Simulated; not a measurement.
# KRb2ScF6: one candidate structure

Aim: relax KRb2ScF6 from this start, structure reported for this formula (Fm-3m, No. 225), and see where it ends.

Method: DFT PBE, scalar-relativistic, plane waves, PAW.

### 1 Starting point

The structure is cubic, space group Fm-3m (No. 225). Conventional cell: a = 9.019 Å, b = 9.019 Å, c = 9.019 Å, α = 90.00°, β = 90.00°, γ = 90.00°. Around K (site symmetry m-3m) lie 6 F at 2.53 Å. Around Rb (site symmetry -43m) lie 12 F at 3.20 Å. Sc (site symmetry m-3m) is surrounded by 6 F at 1.98 Å. F (site symmetry 4mm) has 1 Sc at 1.98 Å and 1 K at 2.53 Å in its first shell of neighbours.

Structure file:

```
K Rb Sc F
1.0
     0.00000    4.50950    4.50950
     4.50950    0.00000    4.50950
     4.50950    4.50950    0.00000
K Rb Sc F
1 2 1 6
Direct
  0.50000 0.50000 0.50000
  0.25000 0.25000 0.25000
  0.75000 0.75000 0.75000
  0.00000 0.00000 0.00000
  0.78000 0.22000 0.22000
  0.22000 0.78000 0.22000
  0.22000 0.78000 0.78000
  0.78000 0.22000 0.78000
  0.22000 0.22000 0.78000
  0.78000 0.78000 0.22000
```

This is candidate A: structure reported for this formula (Fm-3m, No. 225).

### 2 Probe: one point at the start (candidate A)

File input.yaml:

```yaml
crystal:
  lattice:
    - [0.0, 4.5095, 4.5095]
    - [4.5095, 0.0, 4.5095]
    - [4.5095, 4.5095, 0.0]
  atoms:
    - { symbol: K, position: [0.5, 0.5, 0.5] }
    - { symbol: Rb, position: [0.25, 0.25, 0.25] }
    - { symbol: Rb, position: [0.75, 0.75, 0.75] }
    - { symbol: Sc, position: [0.0, 0.0, 0.0] }
    - { symbol: F, position: [0.78, 0.22, 0.22] }
    - { symbol: F, position: [0.22, 0.78, 0.22] }
    - { symbol: F, position: [0.22, 0.78, 0.78] }
    - { symbol: F, position: [0.78, 0.22, 0.78] }
    - { symbol: F, position: [0.22, 0.22, 0.78] }
    - { symbol: F, position: [0.78, 0.78, 0.22] }
basis:
  ecutwfc: 420
kpoints:
  mp_grid: { grid: [4, 4, 4] }
hamiltonian:
  xc: pbe
scf:
  occupations: { method: gaussian, width: 0.1 }
  lower_state_search: "off"
output:
  forces: true
  stress: true
  eigenvalues: true
```

Command:

```console
$ dft run input.yaml --threads 1 --pin off --max-ram 2560MiB --backend cpu --events-out ev --progress --plain --runs-dir out
```

The log of the run, cut to the lines that bear on the results:

```text
[...]
SCF converged after 6 iterations
Free energy (F): -15074.693272 eV
[...]
E sigma→0 (E₀):  -15074.693272 eV
Fermi energy:    4.858885 eV
[...]
--- Forces (eV/Å), atoms counted from 1 ---
  atom   1  K      0.00000000     0.00000000     0.00000000
  atom   2  Rb    -0.00000000     0.00000000    -0.00000000
  atom   3  Rb    -0.00000000     0.00000000    -0.00000000
  atom   4  Sc     0.00000000    -0.00000000    -0.00000000
  atom   5  F      0.66097408    -0.00000000    -0.00000000
  atom   6  F      0.00000000     0.66097408    -0.00000000
  atom   7  F     -0.66097408     0.00000000    -0.00000000
  atom   8  F      0.00000000    -0.66097408     0.00000000
[...]
--- Stress (GPa, compression-positive) ---
        3.374060      -0.000000      -0.000000
       -0.000000       3.374060       0.000000
        0.000000      -0.000000       3.374060
  P = ⅓ Tr σ = 3.3741 GPa (33.741 kbar)
--- Band table (eV; the first three rows and the last of 8) ---
[...]
```

Run time: 3.9 s. Hardware: 1 thread of Arm Neoverse V2, shared host; peak memory 0.44 GiB.

The probe gives pressure 3.4 GPa, largest force 0.66 eV/Å, gap on this mesh 6.61 eV. With stress or forces this large, a rough relaxation on a coarse mesh goes ahead of the careful one.

### 3 Coarse relaxation (candidate A)

input.yaml, as its differences from that of step 2:

```diff
@@ -29 +29,6 @@
   eigenvalues: true
+relax:
+  adjacent_minimum: "off"
+  f_tol: 0.04
+  max_steps: 70
+  cell: { stress_tol: 0.4 }
```

Command:

```console
$ dft run input.yaml --threads 1 --pin off --max-ram 2560MiB --backend cpu --events-out ev --progress --plain --runs-dir out
```

The log of the run:

```text
Warning: RAYON_NUM_THREADS=1 ignored (pool sized by the plan → 1); use --threads N
Engine: dft, aarch64-unknown-linux-gnu
Pseudopotentials: kind: paw
Pseudopotential: K, paw, valence charge 9, recommended cutoff 420 eV (normal), K.paw
Pseudopotential: Rb, paw, valence charge 9, recommended cutoff 420 eV (normal), Rb.paw
Pseudopotential: Sc, paw, valence charge 11, recommended cutoff 420 eV (normal), Sc.paw
Pseudopotential: F, paw, valence charge 7, recommended cutoff 420 eV (normal), F.paw
Functional definition: PBE
  parameter kappa = 0.804
  parameter beta = 0.06672455060314922
  exchange = pbe_x(kappa = kappa, mu = beta*pi^2/3)
  correlation = pbe_c(beta = beta)
Crystal: 10 atoms, lattice volume = 183.407 Å³
Basis set: ecut = 420 eV, 3647 PW (Γ), exchange–correlation on 90×90×90 points (8 copies of the dense FFT grid, shifted against one another)
Bands: 50, of which v1, the nominal top of the filled ones, is band 40 counted from 1 (39 counted from 0)
Symmetry: 48 space group operations
Space group: Fm-3m (ITA 225), of the structure as read, at distance tolerance 5.7e-5 Å
k-points: 8 of 64
Non-local potential: K, projectors of the file, l = 0: 3, l = 1: 2, l = 2: 2
Non-local potential: Rb, projectors of the file, l = 0: 3, l = 1: 2, l = 2: 2
Non-local potential: Sc, projectors of the file, l = 0: 3, l = 1: 2, l = 2: 3, l = 3: 1
Non-local potential: F, projectors of the file, l = 0: 2, l = 1: 2, l = 2: 1
PAW form: soft (Blöchl's): semilocal exchange-correlation on the pseudo side does not see the compensation charge
PAW one-centre angular grid: K, 110 points (default); XC on 64 Gauss nodes
PAW one-centre angular grid: Rb, 110 points (default); XC on 64 Gauss nodes
PAW one-centre angular grid: Sc, 590 points (default); XC on 64 Gauss nodes
PAW one-centre angular grid: F, 110 points (default); XC on 64 Gauss nodes
Initial density: superposition of atomic densities (neutral atoms: chi_scale 0, normalization atom), corrected by the library's trained network
Initial wavefunctions: pseudopotential atomic-orbital guess
Functional: x = pbe(κ = 0.804, μ = 0.2195149727645171), c = pbe(β = 0.06672455060314922)
SCF iter   1: F=—  HF=-15074.692793 eV  |F-HF|=—  |Δ(HF+E_count)|=         —  Δρ=4.60e-4  dr2=3.06e-4  ethr=1.77e-3  ⟨swp⟩=7.0  Hψ=1762  notcnv=0
preconditioner: auto → Resta (q_TF=auto, 2.376 Å⁻¹)  ε∞=2.9  [insulator: Δε(μ)=6.609 eV  Ē_g=17.799 eV  σ=0.100 eV  W_gap=1.00  n_scr=50 (ndim 8)  ℏωp=24.2 eV  f_vac=0.122  D(μ)=0.00/eV (n_scr^D=0)  ε∞_Penn≈2.9]
SCF iter   2: F=—  HF=-15074.693080 eV  |F-HF|=—  |Δ(HF+E_count)|=   2.87e-4  Δρ=2.55e-4  dr2=1.24e-4  ethr=3.83e-7  ⟨swp⟩=3.0  Hψ=880  notcnv=0
SCF iter   3: F=—  HF=-15074.693329 eV  |F-HF|=—  |Δ(HF+E_count)|=   2.49e-4  Δρ=2.65e-4  dr2=8.54e-5  ethr=1.55e-7  ⟨swp⟩=2.0  Hψ=624  notcnv=0
SCF iter   4: F=—  HF=-15074.693270 eV  |F-HF|=—  |Δ(HF+E_count)|=   5.91e-5  Δρ=5.02e-5  dr2=4.43e-6  ethr=1.07e-7  ⟨swp⟩=2.0  Hψ=504  notcnv=0
SCF iter   5: F=—  HF=-15074.693272 eV  |F-HF|=—  |Δ(HF+E_count)|=   2.08e-6  Δρ=1.43e-5  dr2=3.20e-7  ethr=5.53e-9  ⟨swp⟩=2.5  Hψ=588  notcnv=0
SCF iter   6: F=-15074.693272 eV  HF=-15074.693272 eV  |F-HF|=1.48e-8  |Δ(HF+E_count)|=   1.65e-7  Δρ=3.79e-6  dr2=1.69e-8  ethr=1.25e-10  ⟨swp⟩=9.4  Hψ=1837  notcnv=0
SCF 1 converged in 6 iterations: F = -15074.693272 eV  dr2 = 1.69e-8
relax step   1: F+E_penalty+E_count = -15074.69327224 eV  Δ(F+E_penalty+E_count) = +0.000e0 eV  max|allowed force component| = 6.610e-1 eV/Å  Δτ_max = 0.0000 Å  P = +3.374 GPa  Ω = 183.407 Å³  (6 SCF iters, dr2 threshold 1.00e-7 eV, accepted)
Crystal: 10 atoms, lattice volume = 190.836 Å³
Basis set: ecut = 420 eV, 3719 PW (Γ), exchange–correlation on 90×90×90 points (8 copies of the dense FFT grid, shifted against one another)
Initial density: handed on by an earlier stage of this run
Initial wavefunctions: those handed on with the density
iter 1 solved again at ethr=2.50e-5 eV; its pass at ethr=3.10e-3 eV (dr2=2.00e-2 eV) is discarded
SCF iter   1: F=—  HF=-15074.789443 eV  |F-HF|=—  |Δ(HF+E_count)|=         —  Δρ=2.83e-3  dr2=2.02e-2  ethr=2.50e-5  ⟨swp⟩=1.4  Hψ=1942  notcnv=0
preconditioner: auto → Resta (q_TF=auto, 2.360 Å⁻¹)  ε∞=2.8  [insulator: Δε(μ)=6.487 eV  Ē_g=17.611 eV  σ=0.100 eV  W_gap=1.00  n_scr=50 (ndim 8)  ℏωp=23.7 eV  f_vac=0.133  D(μ)=0.00/eV (n_scr^D=0)  ε∞_Penn≈2.8]
SCF iter   2: F=—  HF=-15074.783241 eV  |F-HF|=—  |Δ(HF+E_count)|=   6.20e-3  Δρ=1.68e-3  dr2=3.11e-3  ethr=2.50e-5  ⟨swp⟩=2.0  Hψ=792  notcnv=0
SCF iter   3: F=—  HF=-15074.782356 eV  |F-HF|=—  |Δ(HF+E_count)|=   8.85e-4  Δρ=5.86e-4  dr2=8.20e-4  ethr=3.89e-6  ⟨swp⟩=2.0  Hψ=544  notcnv=0
SCF iter   4: F=—  HF=-15074.782107 eV  |F-HF|=—  |Δ(HF+E_count)|=   2.49e-4  Δρ=2.00e-4  dr2=8.47e-5  ethr=1.03e-6  ⟨swp⟩=2.4  Hψ=625  notcnv=0
SCF iter   5: F=—  HF=-15074.782119 eV  |F-HF|=—  |Δ(HF+E_count)|=   1.20e-5  Δρ=5.07e-5  dr2=3.40e-6  ethr=1.06e-7  ⟨swp⟩=2.2  Hψ=616  notcnv=0
SCF iter   6: F=-15074.782123 eV  HF=-15074.782123 eV  |F-HF|=9.12e-8  |Δ(HF+E_count)|=   3.26e-6  Δρ=6.71e-6  dr2=1.45e-7  ethr=1.25e-9  ⟨swp⟩=7.4  Hψ=1756  notcnv=0
SCF 2 converged in 6 iterations: F = -15074.782123 eV  dr2 = 1.45e-7
relax step   2: F+E_penalty+E_count = -15074.78212276 eV  Δ(F+E_penalty+E_count) = -8.885e-2 eV  max|allowed force component| = 2.146e-1 eV/Å  Δτ_max = 0.0056 Å  P = +0.659 GPa  Ω = 190.836 Å³  energy of the carried Pulay correction = -1.734e-2 eV  (6 SCF iters, dr2 threshold 1.00e-6 eV, accepted)
Crystal: 10 atoms, lattice volume = 191.408 Å³
iter 1 solved again at ethr=1.84e-6 eV; its pass at ethr=3.10e-3 eV (dr2=1.47e-3 eV) is discarded
SCF iter   1: F=—  HF=-15074.789473 eV  |F-HF|=—  |Δ(HF+E_count)|=         —  Δρ=1.37e-3  dr2=1.48e-3  ethr=1.84e-6  ⟨swp⟩=2.1  Hψ=1525  notcnv=0
preconditioner: auto → Resta (q_TF=auto, 2.359 Å⁻¹)  ε∞=2.8  [insulator: Δε(μ)=6.427 eV  Ē_g=17.490 eV  σ=0.100 eV  W_gap=1.00  n_scr=50 (ndim 8)  ℏωp=23.7 eV  f_vac=0.129  D(μ)=0.00/eV (n_scr^D=0)  ε∞_Penn≈2.8]
SCF iter   2: F=—  HF=-15074.789053 eV  |F-HF|=—  |Δ(HF+E_count)|=   4.20e-4  Δρ=6.52e-4  dr2=2.62e-4  ethr=1.84e-6  ⟨swp⟩=2.9  Hψ=686  notcnv=0
SCF iter   3: F=—  HF=-15074.788944 eV  |F-HF|=—  |Δ(HF+E_count)|=   1.09e-4  Δρ=1.23e-4  dr2=7.64e-6  ethr=3.28e-7  ⟨swp⟩=2.0  Hψ=587  notcnv=0
SCF iter   4: F=—  HF=-15074.788945 eV  |F-HF|=—  |Δ(HF+E_count)|=   9.03e-7  Δρ=4.43e-5  dr2=2.22e-6  ethr=1.25e-9  ⟨swp⟩=8.1  Hψ=1894  notcnv=0
SCF iter   5: F=-15074.788944 eV  HF=-15074.788944 eV  |F-HF|=6.33e-8  |Δ(HF+E_count)|=   3.88e-7  Δρ=1.14e-5  dr2=2.69e-7  ethr=1.25e-9  ⟨swp⟩=5.0  Hψ=1471  notcnv=0
SCF 3 converged in 5 iterations: F = -15074.788944 eV  dr2 = 2.69e-7
relax step   3: F+E_penalty+E_count = -15074.78894420 eV  Δ(F+E_penalty+E_count) = -6.821e-3 eV  max|allowed force component| = 5.413e-3 eV/Å  Δτ_max = 0.0108 Å  P = +0.072 GPa  Ω = 191.408 Å³  energy of the carried Pulay correction = -1.865e-2 eV  (5 SCF iters, dr2 threshold 1.00e-6 eV, accepted)
Initial wavefunctions: pseudopotential atomic-orbital guess (no wavefunctions were taken with the density)
iter 1 solved again at ethr=9.29e-8 eV; its pass at ethr=3.10e-3 eV (dr2=7.43e-5 eV) is discarded
SCF iter   1: F=—  HF=-15074.814554 eV  |F-HF|=—  |Δ(HF+E_count)|=         —  Δρ=4.46e-4  dr2=5.58e-5  ethr=9.29e-8  ⟨swp⟩=3.2  Hψ=2875  notcnv=0
preconditioner: auto → Resta (q_TF=auto, 2.359 Å⁻¹)  ε∞=2.8  [insulator: Δε(μ)=6.431 eV  Ē_g=17.479 eV  σ=0.100 eV  W_gap=1.00  n_scr=50 (ndim 8)  ℏωp=23.7 eV  f_vac=0.128  D(μ)=0.00/eV (n_scr^D=0)  ε∞_Penn≈2.8]
SCF iter   2: F=—  HF=-15074.814601 eV  |F-HF|=—  |Δ(HF+E_count)|=   4.72e-5  Δρ=1.92e-4  dr2=1.84e-5  ethr=6.98e-8  ⟨swp⟩=2.0  Hψ=664  notcnv=0
SCF iter   3: F=—  HF=-15074.814662 eV  |F-HF|=—  |Δ(HF+E_count)|=   6.16e-5  Δρ=9.30e-5  dr2=2.12e-6  ethr=2.30e-8  ⟨swp⟩=2.0  Hψ=518  notcnv=0
SCF iter   4: F=—  HF=-15074.814845 eV  |F-HF|=—  |Δ(HF+E_count)|=   1.83e-4  Δρ=4.33e-6  dr2=1.28e-8  ethr=2.65e-9  ⟨swp⟩=2.0  Hψ=664  notcnv=0
SCF iter   5: F=-15074.814845 eV  HF=-15074.814845 eV  |F-HF|=1.31e-9  |Δ(HF+E_count)|=   2.03e-8  Δρ=9.51e-7  dr2=2.20e-9  ethr=8.00e-12  ⟨swp⟩=6.2  Hψ=1600  notcnv=0
SCF 4 converged in 5 iterations: F = -15074.814845 eV  dr2 = 2.20e-9
relax step   4: F+E_penalty+E_count = -15074.81484517 eV  Δ(F+E_penalty+E_count) = -2.590e-2 eV  max|allowed force component| = 5.047e-3 eV/Å  Δτ_max = 0.0000 Å  P = +0.341 GPa  Ω = 191.408 Å³  stress off target by 3.41e-1 GPa  SCF on the basis re-selected at this cell (its energy is not comparable with the rows above)  (5 SCF iters)
basis re-selected at this cell: Δ(F+E_penalty+E_count) = -2.590e-2 eV, ΔP = +0.269 GPa vs the last step (what re-selecting the basis moved, of the pressure what is left beyond the Pulay correction that the steps carried, after the strain that the cell walked since its last selection, with what the two solves' SCF thresholds leave and, on support functions, any second-order correction that the steps lacked; it is no measure of the basis error at this ecutwfc). This SCF's stress stands 3.41e-1 GPa from its target on what of the cell is left free (relax.cell.stress_tol is 4.00e-1 GPa) and its largest allowed force component is 5.05e-3 eV/Å (relax.f_tol is 4.00e-2 eV/Å): within both
SCF converged after 5 iterations
Free energy (F): -15074.814845 eV
Harris-Foulkes:  -15074.814845 eV  (|F-HF|=1.31e-9)
Internal energy: -15074.814845 eV  (E = F + TS)
E sigma→0 (E₀):  -15074.814845 eV
Fermi energy:    4.432607 eV
--- Per-component energies (eV) ---
  E_band       = -681.110186
  E_kinetic    = 2144.557383
  E_local      = -6845.435409  (includes V_loc(G=0)·N_el)
  E_nonlocal   = 875.661582
  E_hartree    = 2472.284484
  E_xc         = -985.428651
  E_vxc        = -1189.041423  (∫ρ·V_xc dr)
  E_paw        = -8174.011065  (= ΣΔE_a)
  E_vpaw       = -611.434875  (= ΣTr[D̂ρ^β])
  E_aug_tail   = 0.012475  (compensation charges beyond the density's cutoff)
  E_ewald      = -4562.455645
  E_smearing   = -0.000000  (= −TS)
  E_closure    = 0.000000  (closes the sum)
  Σ components = -15074.814845   (vs F -15074.814845, Δ=0.00e0)
--- Forces (eV/Å), atoms counted from 1 ---
  atom   1  K      0.00000000    -0.00000000    -0.00000000
  atom   2  Rb    -0.00000000     0.00000000     0.00000000
  atom   3  Rb     0.00000000     0.00000000    -0.00000000
  atom   4  Sc     0.00000000    -0.00000000    -0.00000000
  atom   5  F     -0.00504727    -0.00000000     0.00000000
  atom   6  F      0.00000000    -0.00504727    -0.00000000
  atom   7  F      0.00504727    -0.00000000    -0.00000000
  atom   8  F     -0.00000000     0.00504727     0.00000000
  atom   9  F      0.00000000     0.00000000    -0.00504727
  atom  10  F     -0.00000000    -0.00000000     0.00504727
  max |Σ_I F_I| component: 3.47e-18 eV/Å
--- Stress (GPa, compression-positive) ---
        0.340726       0.000000      -0.000000
       -0.000000       0.340726       0.000000
       -0.000000       0.000000       0.340726
  P = ⅓ Tr σ = 0.3407 GPa (3.407 kbar)
--- Band table (eV; the first three rows and the last of 8) ---
  k-point 0: bands = ["-44.4202", "-24.0313", "-23.2976", "-23.2976", "-23.2976", "-21.9111", "-21.8899", "-18.1256", "-17.9803", "-17.9803", "-17.6341", "-17.6341", "-17.6341", "-7.5910", "-7.5910", "-7.5910", "-6.0890", "-6.0890", "-6.0890", "-5.9530", "-5.9530", "-5.9530", "-0.5884", "-0.3768", "-0.3768", "-0.1236", "-0.1236", "-0.1236", "0.2895", "0.2895", "0.2895", "0.7907", "0.7907", "0.7907", "1.0027", "1.0027", "1.0027", "1.2165", "1.2165", "1.2165", "7.6468", "8.3800", "8.3800", "8.3800", "9.9496", "9.9496", "10.9009", "10.9009", "10.9009", "10.9166"]
  k-point 1: bands = ["-44.4202", "-24.0323", "-23.2975", "-23.2975", "-23.2963", "-21.9069", "-21.8923", "-18.1402", "-17.9906", "-17.9906", "-17.6248", "-17.6235", "-17.6235", "-7.5954", "-7.5954", "-7.5948", "-6.0610", "-6.0610", "-6.0351", "-5.9646", "-5.9646", "-5.9507", "-0.4580", "-0.2930", "-0.2930", "-0.1728", "-0.1011", "-0.1011", "0.1655", "0.2657", "0.2657", "0.7205", "0.7205", "0.8087", "0.8233", "0.9336", "0.9336", "1.1638", "1.1638", "1.1811", "8.2289", "8.4217", "8.4217", "8.4279", "10.2080", "10.2080", "10.7496", "10.9431", "10.9431", "11.2550"]
  k-point 2: bands = ["-44.4202", "-24.0332", "-23.2974", "-23.2974", "-23.2951", "-21.8995", "-21.8978", "-18.1545", "-18.0004", "-18.0004", "-17.6159", "-17.6134", "-17.6134", "-7.5998", "-7.5998", "-7.5984", "-6.0068", "-6.0068", "-6.0022", "-6.0022", "-5.9697", "-5.9586", "-0.2960", "-0.1870", "-0.1870", "-0.1768", "-0.0728", "-0.0728", "0.0037", "0.2220", "0.2220", "0.5836", "0.6415", "0.6415", "0.8638", "0.8693", "0.8693", "1.1087", "1.1087", "1.1376", "8.4620", "8.4620", "8.4683", "9.5358", "9.5799", "10.4903", "10.4903", "11.2834", "11.2834", "11.4877"]
  k-point 7: bands = ["-44.4202", "-24.0314", "-23.2983", "-23.2983", "-23.2964", "-21.8979", "-21.8979", "-18.1455", "-17.9921", "-17.9808", "-17.6350", "-17.6350", "-17.6159", "-7.6014", "-7.5853", "-7.5853", "-6.0380", "-6.0139", "-5.9890", "-5.9890", "-5.9298", "-5.9237", "-0.4771", "-0.4367", "-0.2172", "-0.2172", "-0.2069", "-0.0214", "0.1571", "0.2636", "0.2636", "0.7057", "0.7057", "0.7487", "0.8076", "0.8751", "0.8751", "0.9821", "1.1200", "1.1200", "8.4665", "8.4665", "8.5075", "9.9240", "10.0391", "10.0391", "10.5683", "10.8916", "11.3215", "11.3215"]
--- Relaxed structure (3 steps of the walk, 3 accepted, 1 SCFs on fresh bases) ---
  F+E_penalty+E_count = -15074.81484517 eV   max|allowed force component| = 5.047e-3 eV/Å   (the final SCF, on the basis selected at the relaxed cell)
  cell:  # Å, volume = 191.4085 Å³
    - [-8.152595252632945e-34, 4.57414981806767, 4.57414981806767]
    - [4.57414981806767, 6.623983642764268e-34, 4.57414981806767]
    - [4.57414981806767, 4.57414981806767, -4.58583482960603e-34]
  atoms:
    - { symbol: K, position: [0.49999999999999994, 0.49999999999999994, 0.49999999999999994] }
    - { symbol: Rb, position: [0.24999999999999997, 0.24999999999999997, 0.24999999999999997] }
    - { symbol: Rb, position: [0.75, 0.75, 0.75] }
    - { symbol: Sc, position: [-1.9234099966478787e-20, 5.770229989943825e-20, -5.770229989944005e-20] }
    - { symbol: F, position: [0.7781788799674383, 0.22182112003256166, 0.22182112003256166] }
    - { symbol: F, position: [0.22182112003256166, 0.7781788799674383, 0.22182112003256166] }
    - { symbol: F, position: [0.2218211200325616, 0.7781788799674383, 0.7781788799674383] }
    - { symbol: F, position: [0.7781788799674383, 0.2218211200325616, 0.7781788799674383] }
    - { symbol: F, position: [0.2218211200325616, 0.2218211200325616, 0.7781788799674383] }
    - { symbol: F, position: [0.7781788799674384, 0.7781788799674384, 0.2218211200325615] }
```

It took 19 s on 1 thread of Arm Neoverse V2, shared host; peak memory 0.46 GiB.

The steps of the relaxation:

```
step  energy from step 1 (eV/cell)  largest force component (eV/Å)  pressure (GPa)  volume (Å³)
   1                        0.0000                          0.6610            3.37       183.41
   2                       -0.0889                          0.2146            0.66       190.84
   3                       -0.0957                          0.0054            0.07       191.41
   4                       -0.1216                          0.0050            0.34       191.41
```

Step 1 is the start. Step 4 repeats the geometry before it on a plane-wave basis chosen anew for that cell, so its energy need not be comparable with the rows above.

Lengths and angles in the start's conventional setting:

|  | before | after | change |
| --- | --- | --- | --- |
| a (Å) | 9.019 | 9.148 | +1.4 % |
| b (Å) | 9.019 | 9.148 | +1.4 % |
| c (Å) | 9.019 | 9.148 | +1.4 % |
| volume (Å³/atom) | 18.34 | 19.14 | +4.4 % |
| shortest distance (Å) | 1.984 | 2.029 | +2.3 % |
| space group (0.01 Å) | Fm-3m | Fm-3m | same |

Forces and stress were held to the start's 48 operations: a distortion of lower symmetry was not tested.

(Continued in part 2 of 3.)
